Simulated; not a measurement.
# AlBrH4OSi: one molecule under many settings, part 2 of 2

Gaussian basis; the settings change from run to run. The steps go on from the part before.

## (7) r2SCAN0/cc-pVDZ

Set apart from the defaults: D3(BJ) dispersion.

File in.yaml:

```yaml
crystal:
  periodic: [false, false, false]
  atoms:
    - {symbol: O, position_ang: [0.914805, 1.338982, -1.543232]}
    - {symbol: Al, position_ang: [-0.213953, 0.278533, -0.873246]}
    - {symbol: Si, position_ang: [0.111080, -0.631126, 1.358484]}
    - {symbol: Br, position_ang: [-2.042418, -0.275265, -2.091666]}
    - {symbol: H, position_ang: [0.832238, 1.728390, -2.413166]}
    - {symbol: H, position_ang: [-0.968148, -0.142738, 2.260561]}
    - {symbol: H, position_ang: [1.425205, -0.236944, 1.932122]}
    - {symbol: H, position_ang: [0.033390, -2.116933, 1.314245]}
basis:
  gaussian: {orbitals: cc-pVDZ}
hamiltonian: {xc: {name: r2SCAN0}, dispersion: d3bj}
output: {forces: true}
```

Run with:

```sh
$ dft run in.yaml --threads 4 --pin off --events-out ev --progress --plain --max-ram 10444MiB
```

Output:

```text
Warning: the engine holds no damping parameters fitted to this dispersion correction and functional, so the run takes those fitted to r2scan0 beside the three-body term, which d3bj leaves out (hamiltonian.dispersion, under Limitations)
Functional definition: r2SCAN0
  name "r2SCAN0"
  cite "Bursch, Neugebauer, Ehlert & Grimme, J. Chem. Phys. 156, 134105 (2022) doi:10.1063/5.0086040"
  cite "Furness, Kaplan, Ning, Perdew & Sun, J. Phys. Chem. Lett. 11, 8208 (2020) doi:10.1021/acs.jpclett.0c02405"
  cite "Furness, Kaplan, Ning, Perdew & Sun, J. Phys. Chem. Lett. 11, 9248 (2020) doi:10.1021/acs.jpclett.0c03077"
  parent r2scan
  parameter a = 0.25
  parameter k0 = 0.174
  parameter k1 = 0.065
  parameter a1 = 4.9479
  exchange = (1 - a)*r2scan_x(k0 = k0, k1 = k1, a1 = a1) + a*exact_x
  correlation = r2scan_c
979 factors; integrals over basis functions are off by at most 1.2e-3 eV
mean field evaluation 1: about -86627.6843 eV, gradient 4.9e1 eV
mean field evaluation 2: about -86616.4759 eV, gradient 8.8e1 eV
mean field evaluation 4: about -86632.0357 eV, gradient 2.4e0 eV
mean field evaluation 8: about -86632.1188 eV, gradient 9.9e-2 eV
mean field evaluation 16: about -86632.1188 eV, gradient 3.0e-5 eV
mean field -86632.11884972 eV, -3183.6716463680 hartree, gradient 3.0e-5 eV, S^2 0.000000; 0 other end points of the search recorded, 0 dependent functions left out
the calculation of the forces begins
reference -86632.11885966 eV, -3183.6716467331 hartree; 37, 37 occupied and 60, 60 virtual orbitals, 979 factors
Total energy: -86632.18128034 eV, -3183.6739406510 hartree
Atom 0 at     0.914805     1.338982    -1.543232 Å, force     0.477670     0.453813    -0.292826 eV/Å
Atom 1 at    -0.213953     0.278533    -0.873246 Å, force    -0.333997    -0.462324     0.492093 eV/Å
Atom 2 at     0.111080    -0.631126     1.358484 Å, force    -0.003331     0.058689    -0.130370 eV/Å
Atom 3 at    -2.042418    -0.275265    -2.091666 Å, force    -0.171733    -0.049123    -0.117980 eV/Å
Atom 4 at     0.832238     1.728390    -2.413166 Å, force     0.033048     0.041805    -0.041709 eV/Å
Atom 5 at    -0.968148    -0.142738     2.260561 Å, force    -0.076311     0.028584     0.059228 eV/Å
Atom 6 at     1.425205    -0.236944     1.932122 Å, force     0.085441     0.029380     0.032706 eV/Å
Atom 7 at     0.033390    -2.116933     1.314245 Å, force    -0.010787    -0.100823    -0.001142 eV/Å
Dipole moment:     0.112979     0.103704    -0.063850 e Å
```

It took 2.5 s on 4 threads of AMD EPYC 7B13, shared host; peak memory 0.25 GiB.

Largest force 0.753 eV/Å, dipole 0.80 D.

## (8) SVWN5/STO-3G

Set apart from the defaults: the search for lower states set to light.

in.yaml, as its differences from that of step 7:

```diff
@@ -12,4 +12,5 @@
 basis:
-  gaussian: {orbitals: cc-pVDZ}
-hamiltonian: {xc: {name: r2SCAN0}, dispersion: d3bj}
+  gaussian: {orbitals: STO-3G}
+hamiltonian: {xc: {name: SVWN5}}
+scf: {lower_state_search: light}
 output: {forces: true}
```

Launched as before.

Output:

```text
Functional definition: SVWN5
  name "SVWN5"
  cite "Dirac, Proc. Camb. Phil. Soc. 26, 376 (1930) doi:10.1017/S0305004100016108"
  cite "Slater, Phys. Rev. 81, 385 (1951) doi:10.1103/PhysRev.81.385"
  cite "Vosko, Wilk & Nusair, Can. J. Phys. 58, 1200 (1980) doi:10.1139/p80-159"
  exchange = slater_x
  correlation = vwn5_c
489 factors; integrals over basis functions are off by at most 7.7e-5 eV
mean field evaluation 1: about -85486.7855 eV, gradient 3.2e1 eV
mean field evaluation 2: about -85455.2023 eV, gradient 1.1e2 eV
mean field evaluation 4: about -85490.4694 eV, gradient 5.0e0 eV
mean field evaluation 8: about -85490.5264 eV, gradient 6.0e-2 eV
mean field -85490.52640631 eV, -3141.7188978718 hartree, gradient 1.3e-5 eV, S^2 0.000000; 0 other end points of the search recorded, 0 dependent functions left out
the calculation of the forces begins
reference -85490.52642761 eV, -3141.7188986544 hartree; 37, 37 occupied and 8, 8 virtual orbitals, 489 factors
Total energy: -85490.52642761 eV, -3141.7188986544 hartree
Atom 0 at     0.914805     1.338982    -1.543232 Å, force     0.441506    -1.769602     4.044376 eV/Å
Atom 1 at    -0.213953     0.278533    -0.873246 Å, force    -0.322830    -0.457783     0.511608 eV/Å
Atom 2 at     0.111080    -0.631126     1.358484 Å, force    -0.221005     0.550991    -1.325730 eV/Å
Atom 3 at    -2.042418    -0.275265    -2.091666 Å, force     1.001933     0.342088     0.590322 eV/Å
Atom 4 at     0.832238     1.728390    -2.413166 Å, force    -0.910050     1.081098    -3.277813 eV/Å
Atom 5 at    -0.968148    -0.142738     2.260561 Å, force     0.696291    -0.337397    -0.440159 eV/Å
Atom 6 at     1.425205    -0.236944     1.932122 Å, force    -0.769751    -0.280445    -0.240301 eV/Å
Atom 7 at     0.033390    -2.116933     1.314245 Å, force     0.083906     0.871049     0.137698 eV/Å
Dipole moment:     0.344299     0.234369    -0.032372 e Å
```

Run time: 0.35 s. Hardware: 4 threads of AMD EPYC 7B13, shared host.

Largest force 4.437 eV/Å, dipole 2.01 D.

## (9) wB97X/def2-SVP

This run has multiplicity 3, finite nuclei.

in.yaml, as its differences from that of step 8:

```diff
@@ -12,5 +12,5 @@
 basis:
-  gaussian: {orbitals: STO-3G}
-hamiltonian: {xc: {name: SVWN5}}
-scf: {lower_state_search: light}
+  gaussian: {orbitals: def2-SVP, nuclear_model: gaussian}
+magnetization: {spin_polarized: true, initial_magnetization: 2}
+hamiltonian: {xc: {name: wB97X}}
 output: {forces: true}
```

Same command.

Output:

```text
Functional definition: wB97X
  name "wB97X"
  cite "Chai & Head-Gordon, J. Chem. Phys. 128, 084106 (2008) doi:10.1063/1.2834918"
  cite "Becke, J. Chem. Phys. 107, 8554 (1997) doi:10.1063/1.475007"
  parameter omega = 0.3/bohr
  parameter cx = 0.157706
  parameter cx1 = 0.726479
  parameter cx2 = 1.04760
  parameter cx3 = -5.70635
  parameter cx4 = 13.2794
  parameter css1 = -4.33879
  parameter css2 = 18.2308
  parameter css3 = -31.7430
  parameter css4 = 17.2901
  parameter cos1 = 2.37031
  parameter cos2 = -11.3995
  parameter cos3 = 6.58405
  parameter cos4 = -3.78132
  # The coefficients of nought are those of the uniform gas.
  exchange = spin_sum(e_x_unif_sr(omega)*poly(b97_u_x, 1 - cx, cx1, cx2, cx3, cx4)) + cx*exact_x_sr(omega)
      + exact_x_lr(omega)
  correlation = spin_sum(e_c_pw_same_spin*poly(b97_u_same, 1, css1, css2, css3, css4))
      + integral(e_c_pw_opposite_spin*poly(b97_u_opposite, 1, cos1, cos2, cos3, cos4))
964 factors; integrals over basis functions are off by at most 1.1e-3 eV
287 factors; integrals over basis functions are off by at most 7.5e-6 eV
mean field evaluation 1: about -86609.0733 eV, gradient 3.7e1 eV
mean field evaluation 2: about -86591.8888 eV, gradient 6.9e1 eV
mean field evaluation 4: about -86614.7442 eV, gradient 3.1e0 eV
mean field evaluation 8: about -86614.8960 eV, gradient 4.3e-1 eV
mean field evaluation 16: about -86616.0679 eV, gradient 2.8e-1 eV
mean field -86616.07066923 eV, -3183.0818866129 hartree, gradient 4.9e-5 eV, S^2 2.004574; 4 other end points of the search recorded, 0 dependent functions left out
the calculation of the forces begins
reference -86616.07064218 eV, -3183.0818856188 hartree; 38, 36 occupied and 64, 66 virtual orbitals, 964 factors
Total energy: -86616.07064218 eV, -3183.0818856188 hartree
Atom 0 at     0.914805     1.338982    -1.543232 Å, force     0.617588     0.402624     0.043841 eV/Å
Atom 1 at    -0.213953     0.278533    -0.873246 Å, force    -0.135669     0.107696    -0.713581 eV/Å
Atom 2 at     0.111080    -0.631126     1.358484 Å, force    -0.033331    -0.404489     0.758696 eV/Å
Atom 3 at    -2.042418    -0.275265    -2.091666 Å, force    -0.155063    -0.242917     0.311865 eV/Å
Atom 4 at     0.832238     1.728390    -2.413166 Å, force     0.032756     0.033175    -0.021122 eV/Å
Atom 5 at    -0.968148    -0.142738     2.260561 Å, force    -0.294988     0.011468     0.187564 eV/Å
Atom 6 at     1.425205    -0.236944     1.932122 Å, force     0.142824     0.337879    -0.485906 eV/Å
Atom 7 at     0.033390    -2.116933     1.314245 Å, force    -0.174115    -0.245436    -0.081357 eV/Å
Dipole moment:     0.083060    -0.090845     0.319850 e Å
```

Run time: 7.5 s. Hardware: 4 threads of AMD EPYC 7B13, shared host; peak memory 0.5 GiB.

Largest force 0.860 eV/Å, dipole 1.65 D, ⟨S²⟩ 2.005.

## (10) PBE0/pcseg-2

This run has D3(BJ) with three-body dispersion.

in.yaml, as its differences from that of step 9:

```diff
@@ -12,5 +12,4 @@
 basis:
-  gaussian: {orbitals: def2-SVP, nuclear_model: gaussian}
-magnetization: {spin_polarized: true, initial_magnetization: 2}
-hamiltonian: {xc: {name: wB97X}}
+  gaussian: {orbitals: pcseg-2}
+hamiltonian: {xc: {name: PBE0}, dispersion: d3bjatm}
 output: {forces: true}
```

Launched as before.

Output:

```text
Functional definition: PBE0
  name "PBE0"
  cite "Adamo & Barone, J. Chem. Phys. 110, 6158 (1999) doi:10.1063/1.478522"
  cite "Perdew, Burke & Ernzerhof, Phys. Rev. Lett. 77, 3865 (1996) doi:10.1103/PhysRevLett.77.3865"
  parent pbe
  parameter a = 0.25
  parameter kappa = 0.804
  parameter beta = 0.06672455060314922
  exchange = (1 - a)*pbe_x(kappa = kappa, mu = beta*pi^2/3) + a*exact_x
  correlation = pbe_c(beta = beta)
1333 factors; their error is unknown
mean field evaluation 1: about -86616.1067 eV, gradient 5.9e1 eV
mean field evaluation 2: about -86594.4083 eV, gradient 1.2e2 eV
mean field evaluation 4: about -86622.0182 eV, gradient 4.2e0 eV
mean field evaluation 8: about -86622.0549 eV, gradient 6.8e-2 eV
mean field evaluation 16: about -86622.4797 eV, gradient 6.9e-5 eV
mean field -86622.47965961 eV, -3183.3174126651 hartree, gradient 6.9e-5 eV, S^2 0.000000; 0 other end points of the search recorded, 0 dependent functions left out
the calculation of the forces begins
reference -86622.47970082 eV, -3183.3174141795 hartree; 37, 37 occupied and 160, 160 virtual orbitals, 1333 factors
Total energy: -86622.63993008 eV, -3183.3233024963 hartree
Atom 0 at     0.914805     1.338982    -1.543232 Å, force    -0.083314     0.001327    -0.105783 eV/Å
Atom 1 at    -0.213953     0.278533    -0.873246 Å, force     0.008576     0.007677    -0.008330 eV/Å
Atom 2 at     0.111080    -0.631126     1.358484 Å, force     0.001474    -0.011918     0.029395 eV/Å
Atom 3 at    -2.042418    -0.275265    -2.091666 Å, force     0.036448     0.014650     0.019220 eV/Å
Atom 4 at     0.832238     1.728390    -2.413166 Å, force     0.040653    -0.025032     0.099362 eV/Å
Atom 5 at    -0.968148    -0.142738     2.260561 Å, force     0.008640    -0.001591    -0.013566 eV/Å
Atom 6 at     1.425205    -0.236944     1.932122 Å, force    -0.013748    -0.000046    -0.014933 eV/Å
Atom 7 at     0.033390    -2.116933     1.314245 Å, force     0.001272     0.014934    -0.005364 eV/Å
Dipole moment:     0.100125     0.081316    -0.035475 e Å
```

Wall time 3.1 s (4 threads of AMD EPYC 7B13, shared host); peak memory 0.55 GiB.

Largest force 0.135 eV/Å, dipole 0.64 D.

## (11) All runs side by side

```csv
level,charge,multiplicity,geometry,functions,energy (eV),time
revPBE0/x2c-TZVPPall,0,1,"relaxed, point charge",219,-87533.145,3.6 s
LC-wPBE/def2-mTZVP,0,1,relaxed,116,-86621.558,2 s
PBE-QIDH/def2-SVPD,0,1,relaxed,144,-86590.850,18 s
HSE06/def2-TZVPP,0,1,relaxed,219,-87320.983,4.1 s
CAM-B3LYP/def2-SVP,0,1,relaxed,102,-86624.657,1.8 s
r2SCAN0/cc-pVDZ,0,1,relaxed,97,-86632.181,2.5 s
SVWN5/STO-3G,0,1,relaxed,45,-85490.526,0.35 s
wB97X/def2-SVP,0,3,relaxed,102,-86616.071,7.5 s
PBE0/pcseg-2,0,1,relaxed,197,-86622.640,3.1 s
```

## (12) Results

This closing draws on all 2 parts.

| quantity | value |
| --- | --- |
| runs | 9 |
| quickest | SVWN5/STO-3G, 0.35 s |
| slowest | PBE-QIDH/def2-SVPD, 18 s |
| spread of total energies, same state and geometry | 1830.5 eV |
| dipole, same state and geometry | 0.64 to 2.01 D |

What this shows: PBE-QIDH/def2-SVPD took 51 times as long as SVWN5/STO-3G. The jobs differ in tasks and options as well as level. The totals spread over 1830 eV; they can't be compared across methods or bases. Some of these runs are scalar-relativistic and others not, which shifts the totals of all-electron atoms past neon by several eV an atom and more; core potentials, where a basis has them, take the core out of the total altogether. At the PBE0-D4/def2-TZVP geometry and in the same state, the sound runs without point charges leave forces up to 4.44 eV/Å (SVWN5/STO-3G). At that geometry and state the dipole changes by 212 % between the lowest and highest value.
